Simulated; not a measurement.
# LiAl2O3: a trial structure relaxed, part 2 of 4

Where does this trial cell of LiAl2O3 go when cell and atoms are let free?

DFT PBE, scalar-relativistic, plane waves, PAW. Earlier steps stand in the parts before.

## Step 4: Coarse relaxation

input.yaml

```yaml
crystal:
  lattice:
    - [2.96131882, 0.0, 0.0]
    - [-1.48065941, 2.56457733, 0.0]
    - [0.0, 0.0, 6.63555264]
  atoms:
    - { symbol: Li, position: [0.0, 0.0, 0.5] }
    - { symbol: Al, position: [0.66666667, 0.33333333, 0.18529452] }
    - { symbol: Al, position: [0.33333333, 0.66666667, 0.81470548] }
    - { symbol: O, position: [0.0, 0.0, 0.0] }
    - { symbol: O, position: [0.33333333, 0.66666667, 0.33422632] }
    - { symbol: O, position: [0.66666667, 0.33333333, 0.66577368] }
basis:
  ecutwfc: 420
kpoints:
  mp_grid: { grid: [6, 6, 4] }
hamiltonian:
  xc: pbe
scf:
  occupations: { method: gaussian, width: 0.1 }
  lower_state_search: "off"
output:
  forces: true
  stress: true
  eigenvalues: true
relax:
  adjacent_minimum: "off"
  f_tol: 0.04
  max_steps: 70
  cell: { stress_tol: 0.4 }
```

The run is started by

```console
dft run input.yaml --threads 1 --pin off --max-ram 2048MiB --backend cpu --events-out ev --progress --plain --runs-dir out
```

Standard output:

```text
Warning: RAYON_NUM_THREADS=1 ignored (pool sized by the plan → 1); use --threads N
Engine: dft, aarch64-unknown-linux-gnu
Pseudopotentials: kind: paw
Pseudopotential: Li, paw, valence charge 3, recommended cutoff 420 eV (normal), Li.paw
Pseudopotential: Al, paw, valence charge 3, recommended cutoff 420 eV (normal), Al.paw
Pseudopotential: O, paw, valence charge 6, recommended cutoff 420 eV (normal), O.paw
Functional definition: PBE
  parameter kappa = 0.804
  parameter beta = 0.06672455060314922
  exchange = pbe_x(kappa = kappa, mu = beta*pi^2/3)
  correlation = pbe_c(beta = beta)
Crystal: 6 atoms, lattice volume = 50.394 Å³
Basis set: ecut = 420 eV, 935 PW (Γ), exchange–correlation on 40×40×90 points (8 copies of the dense FFT grid, shifted against one another)
Bands: 20, of which v1, the nominal top of the filled ones, is band 14 counted from 1 (13 counted from 0)
Symmetry: 12 space group operations
Space group: P-3m1 (ITA 164), of the structure as read, at distance tolerance 3.7e-5 Å
k-points: 24 of 144
Non-local potential: Li, projectors of the file, l = 0: 3, l = 1: 2, l = 2: 1
Non-local potential: Al, projectors of the file, l = 0: 2, l = 1: 2, l = 2: 1
Non-local potential: O, projectors of the file, l = 0: 2, l = 1: 2, l = 2: 1
PAW form: soft (Blöchl's): semilocal exchange-correlation on the pseudo side does not see the compensation charge
PAW one-centre angular grid: Li, 110 points (default); XC on 64 Gauss nodes
PAW one-centre angular grid: Al, 110 points (default); XC on 64 Gauss nodes
PAW one-centre angular grid: O, 110 points (default); XC on 64 Gauss nodes
Initial density: superposition of atomic densities (neutral atoms: chi_scale 0, normalization atom), corrected by the library's trained network
Initial wavefunctions: pseudopotential atomic-orbital guess
Functional: x = pbe(κ = 0.804, μ = 0.2195149727645171), c = pbe(β = 0.06672455060314922)
SCF iter   1: F=—  HF=-2986.457198 eV  |F-HF|=—  |Δ(HF+E_count)|=         —  Δρ=8.04e-3  dr2=3.00e-2  ethr=1.77e-3  ⟨swp⟩=5.8  Hψ=2611  notcnv=0
preconditioner: auto → Kerker (q_TF=auto, 2.459 Å⁻¹)  [metal: Δε(μ)=0.032 eV  Ē_g=15.957 eV  σ=0.100 eV  W_gap=0.18  n_scr=10 (ndim 8)  ℏωp=26.2 eV  f_vac=0.000  D(μ)=2.24/eV (n_scr^D=22)]
SCF iter   2: F=—  HF=-2986.452036 eV  |F-HF|=—  |Δ(HF+E_count)|=   5.16e-3  Δρ=3.90e-3  dr2=8.37e-3  ethr=1.11e-4  ⟨swp⟩=1.3  Hψ=726  notcnv=0
SCF iter   3: F=—  HF=-2986.451139 eV  |F-HF|=—  |Δ(HF+E_count)|=   8.96e-4  Δρ=1.75e-3  dr2=2.38e-3  ethr=3.10e-5  ⟨swp⟩=1.0  Hψ=446  notcnv=0
SCF iter   4: F=—  HF=-2986.450608 eV  |F-HF|=—  |Δ(HF+E_count)|=   5.32e-4  Δρ=2.98e-4  dr2=9.14e-5  ethr=8.80e-6  ⟨swp⟩=2.5  Hψ=754  notcnv=0
SCF iter   5: F=—  HF=-2986.450481 eV  |F-HF|=—  |Δ(HF+E_count)|=   1.27e-4  Δρ=2.73e-4  dr2=2.15e-5  ethr=3.39e-7  ⟨swp⟩=2.1  Hψ=658  notcnv=0
SCF iter   6: F=—  HF=-2986.450476 eV  |F-HF|=—  |Δ(HF+E_count)|=   5.00e-6  Δρ=5.00e-5  dr2=1.34e-6  ethr=7.98e-8  ⟨swp⟩=2.0  Hψ=711  notcnv=0
SCF iter   7: F=-2986.450476 eV  HF=-2986.450476 eV  |F-HF|=3.57e-9  |Δ(HF+E_count)|=   4.93e-8  Δρ=9.52e-6  dr2=4.00e-8  ethr=3.70e-10  ⟨swp⟩=6.2  Hψ=2437  notcnv=0
SCF 1 converged in 7 iterations: F = -2986.450476 eV  dr2 = 4.00e-8
relax step   1: F+E_penalty+E_count = -2986.45047556 eV  Δ(F+E_penalty+E_count) = +0.000e0 eV  max|allowed force component| = 1.149e0 eV/Å  Δτ_max = 0.0000 Å  P = +13.386 GPa  Ω = 50.394 Å³  (7 SCF iters, dr2 threshold 1.00e-7 eV, accepted)
Crystal: 6 atoms, lattice volume = 52.857 Å³
Basis set: ecut = 420 eV, 1031 PW (Γ), exchange–correlation on 40×40×90 points (8 copies of the dense FFT grid, shifted against one another)
Initial density: handed on by an earlier stage of this run
Initial wavefunctions: those handed on with the density
iter 1 solved again at ethr=2.39e-4 eV; its pass at ethr=3.10e-3 eV (dr2=6.46e-2 eV) is discarded
SCF iter   1: F=—  HF=-2986.808516 eV  |F-HF|=—  |Δ(HF+E_count)|=         —  Δρ=8.72e-3  dr2=6.48e-2  ethr=2.39e-4  ⟨swp⟩=1.0  Hψ=2791  notcnv=0
preconditioner: auto → none  [metal: Δε(μ)=0.084 eV  Ē_g=15.681 eV  σ=0.100 eV  W_gap=0.45  n_scr=4 (ndim 8)  ℏωp=25.5 eV  f_vac=0.000  D(μ)=2.23/eV (n_scr^D=24)]
SCF iter   2: F=—  HF=-2986.792672 eV  |F-HF|=—  |Δ(HF+E_count)|=   1.58e-2  Δρ=3.51e-3  dr2=3.71e-3  ethr=2.39e-4  ⟨swp⟩=2.0  Hψ=804  notcnv=0
SCF iter   3: F=—  HF=-2986.792435 eV  |F-HF|=—  |Δ(HF+E_count)|=   2.37e-4  Δρ=1.41e-3  dr2=4.84e-4  ethr=1.37e-5  ⟨swp⟩=2.7  Hψ=783  notcnv=0
SCF iter   4: F=—  HF=-2986.792363 eV  |F-HF|=—  |Δ(HF+E_count)|=   7.15e-5  Δρ=3.98e-4  dr2=3.66e-5  ethr=1.79e-6  ⟨swp⟩=2.5  Hψ=712  notcnv=0
iter 5 did not close the SCF: its close was put off for the readings that it lacked (scf_convergence_deferred on its scf_iter line)
SCF iter   5: F=-2986.792381 eV  HF=-2986.792381 eV  |F-HF|=1.76e-7  |Δ(HF+E_count)|=   1.79e-5  Δρ=3.40e-5  dr2=2.97e-7  ethr=1.36e-7  ⟨swp⟩=2.5  Hψ=806  notcnv=0
SCF iter   6: F=-2986.792381 eV  HF=-2986.792381 eV  |F-HF|=3.28e-9  |Δ(HF+E_count)|=   2.31e-7  Δρ=4.88e-6  dr2=6.73e-9  ethr=1.10e-9  ⟨swp⟩=2.5  Hψ=1713  notcnv=0
SCF 2 converged in 6 iterations: F = -2986.792381 eV  dr2 = 6.73e-9
relax step   2: F+E_penalty+E_count = -2986.79238150 eV  Δ(F+E_penalty+E_count) = -3.419e-1 eV  max|allowed force component| = 6.255e-1 eV/Å  Δτ_max = 0.0789 Å  P = +6.971 GPa  Ω = 52.857 Å³  energy of the carried Pulay correction = -1.054e-2 eV  (6 SCF iters, dr2 threshold 6.00e-7 eV, accepted)
Crystal: 6 atoms, lattice volume = 55.505 Å³
Basis set: ecut = 420 eV, 1057 PW (Γ), exchange–correlation on 40×40×90 points (8 copies of the dense FFT grid, shifted against one another)
iter 1 solved again at ethr=2.03e-4 eV; its pass at ethr=3.10e-3 eV (dr2=5.49e-2 eV) is discarded
SCF iter   1: F=—  HF=-2986.922013 eV  |F-HF|=—  |Δ(HF+E_count)|=         —  Δρ=7.26e-3  dr2=5.52e-2  ethr=2.03e-4  ⟨swp⟩=1.0  Hψ=2745  notcnv=0
preconditioner: auto → none  [metal: Δε(μ)=0.061 eV  Ē_g=15.401 eV  σ=0.100 eV  W_gap=0.33  n_scr=4 (ndim 8)  ℏωp=24.9 eV  f_vac=0.000  D(μ)=2.24/eV (n_scr^D=24)]
SCF iter   2: F=—  HF=-2986.909430 eV  |F-HF|=—  |Δ(HF+E_count)|=   1.26e-2  Δρ=2.86e-3  dr2=4.29e-3  ethr=2.03e-4  ⟨swp⟩=2.0  Hψ=812  notcnv=0
SCF iter   3: F=—  HF=-2986.909017 eV  |F-HF|=—  |Δ(HF+E_count)|=   4.13e-4  Δρ=1.36e-3  dr2=5.76e-4  ethr=1.59e-5  ⟨swp⟩=2.3  Hψ=739  notcnv=0
SCF iter   4: F=—  HF=-2986.909557 eV  |F-HF|=—  |Δ(HF+E_count)|=   5.40e-4  Δρ=5.17e-4  dr2=7.83e-5  ethr=2.14e-6  ⟨swp⟩=2.1  Hψ=663  notcnv=0
SCF iter   5: F=—  HF=-2986.909586 eV  |F-HF|=—  |Δ(HF+E_count)|=   2.95e-5  Δρ=7.65e-5  dr2=1.71e-6  ethr=2.90e-7  ⟨swp⟩=2.5  Hψ=732  notcnv=0
SCF iter   6: F=-2986.909587 eV  HF=-2986.909587 eV  |F-HF|=1.68e-8  |Δ(HF+E_count)|=   1.32e-6  Δρ=7.34e-6  dr2=1.78e-8  ethr=2.22e-9  ⟨swp⟩=5.8  Hψ=2169  notcnv=0
SCF 3 converged in 6 iterations: F = -2986.909587 eV  dr2 = 1.78e-8
relax step   3: F+E_penalty+E_count = -2986.90958750 eV  Δ(F+E_penalty+E_count) = -1.172e-1 eV  max|allowed force component| = 1.864e-1 eV/Å  Δτ_max = 0.0736 Å  P = +0.991 GPa  Ω = 55.505 Å³  energy of the carried Pulay correction = -2.133e-2 eV  (6 SCF iters, dr2 threshold 6.00e-7 eV, accepted)
[... from here on, the SCF cycles and remarks between the steps are left out ...]
relax step   4: F+E_penalty+E_count = -2986.91558867 eV  Δ(F+E_penalty+E_count) = -6.001e-3 eV  max|allowed force component| = 1.025e-1 eV/Å  Δτ_max = 0.0234 Å  P = +0.019 GPa  Ω = 56.122 Å³  energy of the carried Pulay correction = -2.377e-2 eV  (6 SCF iters, dr2 threshold 6.00e-7 eV, accepted)
relax step   5: F+E_penalty+E_count = -2986.91562326 eV  Δ(F+E_penalty+E_count) = -3.458e-5 eV  max|allowed force component| = 1.046e-1 eV/Å  Δτ_max = 0.0155 Å  P = +1.389 GPa  Ω = 55.894 Å³  energy of the carried Pulay correction = -2.287e-2 eV  (6 SCF iters, dr2 threshold 6.00e-7 eV, rejected (line search))
relax step   6: F+E_penalty+E_count = -2986.91683288 eV  Δ(F+E_penalty+E_count) = -1.244e-3 eV  max|allowed force component| = 5.100e-2 eV/Å  Δτ_max = 0.0081 Å  P = +0.139 GPa  Ω = 56.200 Å³  energy of the carried Pulay correction = -2.407e-2 eV  (6 SCF iters, accepted)
relax step   7: F+E_penalty+E_count = -2986.91572845 eV  Δ(F+E_penalty+E_count) = +1.104e-3 eV  max|allowed force component| = 3.925e-2 eV/Å  Δτ_max = 0.0300 Å  P = +0.150 GPa  Ω = 56.598 Å³  energy of the carried Pulay correction = -2.563e-2 eV  (6 SCF iters, dr2 threshold 1.63e-7 eV, accepted)
relax step   8: F+E_penalty+E_count = -2986.98829723 eV  Δ(F+E_penalty+E_count) = -7.257e-2 eV  max|allowed force component| = 3.434e-2 eV/Å  Δτ_max = 0.0000 Å  P = +1.908 GPa  Ω = 56.598 Å³  stress off target by 3.10e0 GPa  SCF on the basis re-selected at this cell (its energy is not comparable with the rows above)  (6 SCF iters)
relax step   9: F+E_penalty+E_count = -2986.99398981 eV  Δ(F+E_penalty+E_count) = -5.693e-3 eV  max|allowed force component| = 8.045e-2 eV/Å  Δτ_max = 0.0284 Å  P = +0.334 GPa  Ω = 57.705 Å³  energy of the carried Pulay correction = -4.595e-3 eV  (6 SCF iters, dr2 threshold 6.00e-7 eV, accepted)
relax step  10: F+E_penalty+E_count = -2986.99405931 eV  Δ(F+E_penalty+E_count) = -6.950e-5 eV  max|allowed force component| = 4.363e-2 eV/Å  Δτ_max = 0.0118 Å  P = +0.135 GPa  Ω = 57.990 Å³  energy of the carried Pulay correction = -5.896e-3 eV  (6 SCF iters, dr2 threshold 6.00e-7 eV, accepted)
relax step  11: F+E_penalty+E_count = -2986.99361034 eV  Δ(F+E_penalty+E_count) = +4.490e-4 eV  max|allowed force component| = 1.130e-2 eV/Å  Δτ_max = 0.0055 Å  P = -0.038 GPa  Ω = 58.144 Å³  energy of the carried Pulay correction = -6.628e-3 eV  (6 SCF iters, dr2 threshold 1.19e-7 eV, accepted)
Basis set: ecut = 420 eV, 1093 PW (Γ), exchange–correlation on 48×48×108 points (8 copies of the dense FFT grid, shifted against one another)
iter 1 solved again at ethr=1.39e-7 eV; its pass at ethr=3.10e-3 eV (dr2=3.75e-5 eV) is discarded
SCF iter   1: F=—  HF=-2987.001087 eV  |F-HF|=—  |Δ(HF+E_count)|=         —  Δρ=3.51e-4  dr2=7.96e-6  ethr=1.39e-7  ⟨swp⟩=2.6  Hψ=3603  notcnv=0
preconditioner: auto → none  [metal: Δε(μ)=0.045 eV  Ē_g=15.168 eV  σ=0.100 eV  W_gap=0.24  n_scr=4 (ndim 8)  ℏωp=24.3 eV  f_vac=0.000  D(μ)=2.61/eV (n_scr^D=24)]
SCF iter   2: F=—  HF=-2987.001142 eV  |F-HF|=—  |Δ(HF+E_count)|=   5.46e-5  Δρ=1.65e-4  dr2=1.42e-6  ethr=2.95e-8  ⟨swp⟩=2.9  Hψ=816  notcnv=0
SCF iter   3: F=—  HF=-2987.001185 eV  |F-HF|=—  |Δ(HF+E_count)|=   4.31e-5  Δρ=2.52e-5  dr2=3.45e-8  ethr=5.24e-9  ⟨swp⟩=2.0  Hψ=781  notcnv=0
iter 4 did not close the SCF: its close was put off for the readings that it lacked (scf_convergence_deferred on its scf_iter line)
SCF iter   4: F=-2987.001186 eV  HF=-2987.001186 eV  |F-HF|=6.85e-10  |Δ(HF+E_count)|=   9.40e-7  Δρ=2.13e-6  dr2=2.35e-9  ethr=1.28e-10  ⟨swp⟩=2.0  Hψ=790  notcnv=0
iter 5 did not close the SCF: its close was put off for the readings that it lacked (scf_convergence_deferred on its scf_iter line)
SCF iter   5: F=-2987.001186 eV  HF=-2987.001186 eV  |F-HF|=2.49e-9  |Δ(HF+E_count)|=   2.39e-9  Δρ=1.10e-6  dr2=3.05e-9  ethr=8.69e-12  ⟨swp⟩=2.0  Hψ=721  notcnv=0
SCF iter   6: F=-2987.001186 eV  HF=-2987.001186 eV  |F-HF|=2.73e-12  |Δ(HF+E_count)|=  3.99e-10  Δρ=1.16e-7  dr2=3.47e-12  ethr=8.69e-12  ⟨swp⟩=2.1  Hψ=1440  notcnv=0
SCF 12 converged in 6 iterations: F = -2987.001186 eV  dr2 = 3.47e-12
relax step  12: F+E_penalty+E_count = -2987.00118611 eV  Δ(F+E_penalty+E_count) = -7.576e-3 eV  max|allowed force component| = 1.302e-2 eV/Å  Δτ_max = 0.0000 Å  P = +0.022 GPa  Ω = 58.144 Å³  stress off target by 2.34e-1 GPa  SCF on the basis re-selected at this cell (its energy is not comparable with the rows above)  (6 SCF iters)
basis re-selected at this cell: Δ(F+E_penalty+E_count) = -7.576e-3 eV, ΔP = +0.060 GPa vs the last step (what re-selecting the basis moved, of the pressure what is left beyond the Pulay correction that the steps carried, after the strain that the cell walked since its last selection, with what the two solves' SCF thresholds leave and, on support functions, any second-order correction that the steps lacked; it is no measure of the basis error at this ecutwfc). The dense FFT grid was sized anew with the basis: this SCF ran on 24×24×54 points, the steps before it on 20×20×50, so part of this shift can come from that change (see relax.cell in the input reference). This SCF's stress stands 2.34e-1 GPa from its target on what of the cell is left free (relax.cell.stress_tol is 4.00e-1 GPa) and its largest allowed force component is 1.30e-2 eV/Å (relax.f_tol is 4.00e-2 eV/Å): within both
SCF converged after 6 iterations
Free energy (F): -2987.001186 eV
Harris-Foulkes:  -2987.001186 eV  (|F-HF|=2.73e-12)
Internal energy: -2986.988156 eV  (E = F + TS)
E sigma→0 (E₀):  -2986.994671 eV
Entropy (-TS):   -0.013030 eV (-2.172 meV/atom)
Fermi energy:    11.857066 eV
--- Per-component energies (eV) ---
  E_band       = -78.292050
  E_kinetic    = 603.294313
  E_local      = -1193.735919  (includes V_loc(G=0)·N_el)
  E_nonlocal   = 128.159131
  E_hartree    = 435.295355
  E_xc         = -316.195690
  E_vxc        = -360.556232  (∫ρ·V_xc dr)
  E_paw        = -1428.759058  (= ΣΔE_a)
  E_vpaw       = -126.051246  (= ΣTr[D̂ρ^β])
  E_aug_tail   = 0.007205  (compensation charges beyond the density's cutoff)
  E_ewald      = -1215.053493
  E_smearing   = -0.013030  (= −TS)
  E_closure    = -0.000000  (closes the sum)
  Σ components = -2987.001186   (vs F -2987.001186, Δ=0.00e0)
--- Forces (eV/Å), atoms counted from 1 ---
  atom   1  Li     0.00000000     0.00000000     0.00000000
  atom   2  Al     0.00000000     0.00000000     0.00896989
  atom   3  Al    -0.00000000    -0.00000000    -0.00896989
  atom   4  O      0.00000000     0.00000000     0.00000000
  atom   5  O     -0.00000000    -0.00000000    -0.01301761
  atom   6  O      0.00000000     0.00000000     0.01301761
  max |Σ_I F_I| component: 2.78e-17 eV/Å
--- Stress (GPa, compression-positive) ---
       -0.084460       0.000000      -0.000000
        0.000000      -0.084460      -0.000000
       -0.000000      -0.000000       0.234406
  P = ⅓ Tr σ = 0.0218 GPa (0.218 kbar)
--- Band table (eV; the first three rows and the last of 24) ---
  k-point 0: bands = ["-37.5223", "-12.5751", "-11.6535", "-10.9360", "0.5648", "2.3779", "4.2378", "4.2378", "4.5216", "4.5216", "4.8941", "4.8941", "5.0714", "8.7688", "11.5176", "11.7613", "15.8300", "17.3132", "18.4842", "18.4842"]
  k-point 1: bands = ["-37.5223", "-12.5653", "-11.6862", "-10.9104", "0.4391", "2.7109", "4.2314", "4.2314", "4.5346", "4.5346", "4.7324", "4.8864", "4.8864", "9.0778", "11.2303", "11.8121", "15.9609", "17.5352", "18.3786", "18.3786"]
  k-point 2: bands = ["-37.5223", "-12.5552", "-11.7176", "-10.8865", "0.3348", "3.1375", "4.2257", "4.2257", "4.2942", "4.5478", "4.5478", "4.8783", "4.8783", "9.4376", "10.9174", "11.8235", "16.0908", "18.0285", "18.2958", "18.2958"]
  k-point 23: bands = ["-37.5037", "-10.8611", "-10.6904", "-10.6904", "0.6625", "0.6625", "0.9710", "2.0356", "2.2898", "2.2898", "4.1024", "4.1601", "4.1601", "14.1644", "14.1644", "14.7067", "14.7067", "15.0775", "16.5720", "16.5720"]
--- Relaxed structure (10 steps of the walk, 9 accepted, 2 SCFs on fresh bases) ---
  F+E_penalty+E_count = -2987.00118611 eV   max|allowed force component| = 1.302e-2 eV/Å   (the final SCF, on the basis selected at the relaxed cell)
  cell:  # Å, volume = 58.1439 Å³
    - [2.9922510436394947, 1.2666179174354445e-35, 3.0795729081265714e-17]
    - [-1.4961255218197473, 2.591365418292301, -1.539786454063285e-17]
    - [6.900529584971303e-17, 2.9985432881839713e-33, 7.498558173140085]
  atoms:
    - { symbol: Li, position: [0.0, -5.834387138716422e-35, 0.4999999999999999] }
    - { symbol: Al, position: [0.6666666666666666, 0.3333333333333333, 0.17407695475067544] }
    - { symbol: Al, position: [0.3333333333333333, 0.6666666666666666, 0.8259230452493244] }
    - { symbol: O, position: [-4.01918233114011e-35, -1.8057265222619505e-35, 4.3571439338241423e-20] }
    - { symbol: O, position: [0.3333333333333333, 0.6666666666666666, 0.2951118309172189] }
    - { symbol: O, position: [0.6666666666666666, 0.3333333333333333, 0.7048881690827808] }
```

Wall time 23 s (1 thread of Arm Neoverse V1, shared host); peak memory 0.33 GiB.

Relaxation path:

```csv
step,E - E(step 1) (eV/cell),largest force component (eV/Å),pressure (GPa),volume (Å³)
1,0.0000,1.1494,13.39,50.39
2,-0.3419,0.6255,6.97,52.86
3,-0.4591,0.1864,0.99,55.51
4,-0.4651,0.1025,0.02,56.12
5,-0.4651,0.1046,1.39,55.89
6,-0.4664,0.0510,0.14,56.20
7,-0.4653,0.0393,0.15,56.60
8,-0.5378,0.0343,1.91,56.60
9,-0.5435,0.0805,0.33,57.70
10,-0.5436,0.0436,0.14,57.99
11,-0.5431,0.0113,-0.04,58.14
12,-0.5507,0.0130,0.02,58.14
```

Step 1 is the start. Steps 8, 12 each repeat the geometry before them on a plane-wave basis chosen anew, so the energy can jump there without any move. Step 5 was tried and not accepted.

|  | before | after | change |
| --- | --- | --- | --- |
| a (Å) | 2.961 | 2.992 | +1.0 % |
| b (Å) | 2.961 | 2.992 | +1.0 % |
| c (Å) | 6.636 | 7.499 | +13.0 % |
| volume (Å³/atom) | 8.40 | 9.69 | +15.4 % |
| shortest distance (Å) | 1.975 | 1.951 | -1.2 % |
| space group (0.01 Å) | P-3m1 | P-3m1 | same |

Forces and stress were held to the start's 12 operations: a distortion of lower symmetry was not tested.

## Step 5: Spin check on a coarse mesh

input.yaml

```yaml
crystal:
  lattice:
    - [2.9922510436, 0.0, 0.0]
    - [-1.4961255218, 2.5913654183, 0.0]
    - [0.0, 0.0, 7.4985581731]
  atoms:
    - { symbol: Li, position: [0.0, 0.0, 0.5] }
    - { symbol: Al, position: [0.6666666667, 0.3333333333, 0.1740769548] }
    - { symbol: Al, position: [0.3333333333, 0.6666666667, 0.8259230452] }
    - { symbol: O, position: [0.0, 0.0, 0.0], spin: 1.0 }
    - { symbol: O, position: [0.3333333333, 0.6666666667, 0.2951118309], spin: 1.0 }
    - { symbol: O, position: [0.6666666667, 0.3333333333, 0.7048881691], spin: 1.0 }
basis:
  ecutwfc: 420
kpoints:
  mp_grid: { grid: [6, 6, 2] }
hamiltonian:
  xc: pbe
scf:
  occupations: { method: gaussian, width: 0.1 }
  lower_state_search: "off"
output:
  forces: true
  stress: true
  eigenvalues: true
  populations: true
magnetization:
  spin_polarized: true
```

The run is started by

```console
dft run input.yaml --threads 1 --pin off --max-ram 2048MiB --backend cpu --events-out ev --progress --plain --runs-dir out
```

Standard output (excerpt; [...] marks lines left out):

```text
[...]
SCF converged after 27 iterations
Magnetization: 0.0125 μB (13.5063 up, 13.4937 down)
Absolute magnetization: 0.0125 μB (∫|ρ↑−ρ↓|, with the PAW one-centre terms)
Spin contamination: 0.0000 ħ² per cell (⟨S²⟩ above its minimum at these occupations)
[...]
--- Löwdin populations: 6 sites ---
  site symbol       q [e]    m [muB]
     0     Li      2.3157     0.0008
     1     Al      1.9764     0.0038
     2     Al      1.9764     0.0038
     3      O      6.7469     0.0014
     4      O      6.8743     0.0008
     5      O      6.8743     0.0008
  spilling = 0.008738 (of n_electrons = 27.000000)
```

It took 9.7 s on 1 thread of Arm Neoverse V1, shared host; peak memory 0.3 GiB.

Site by site:

| atom | Löwdin electrons |
| --- | --- |
| Li1 | 2.32 |
| Al2 | 1.98 |
| Al3 | 1.98 |
| O4 | 6.75 |
| O5 | 6.87 |
| O6 | 6.87 |

The Löwdin counts miss 0.24 of the 27 electrons, which the atomic orbitals do not span, so they are no charges.

The same cell is solved with trial moments on O. The largest site moment that stays is 0.00 μB and the cell's total 0.01 μB. The workflow keeps spin only above 0.25 μB on a site, so the next run goes without spin.

(Continued in part 3 of 4.)
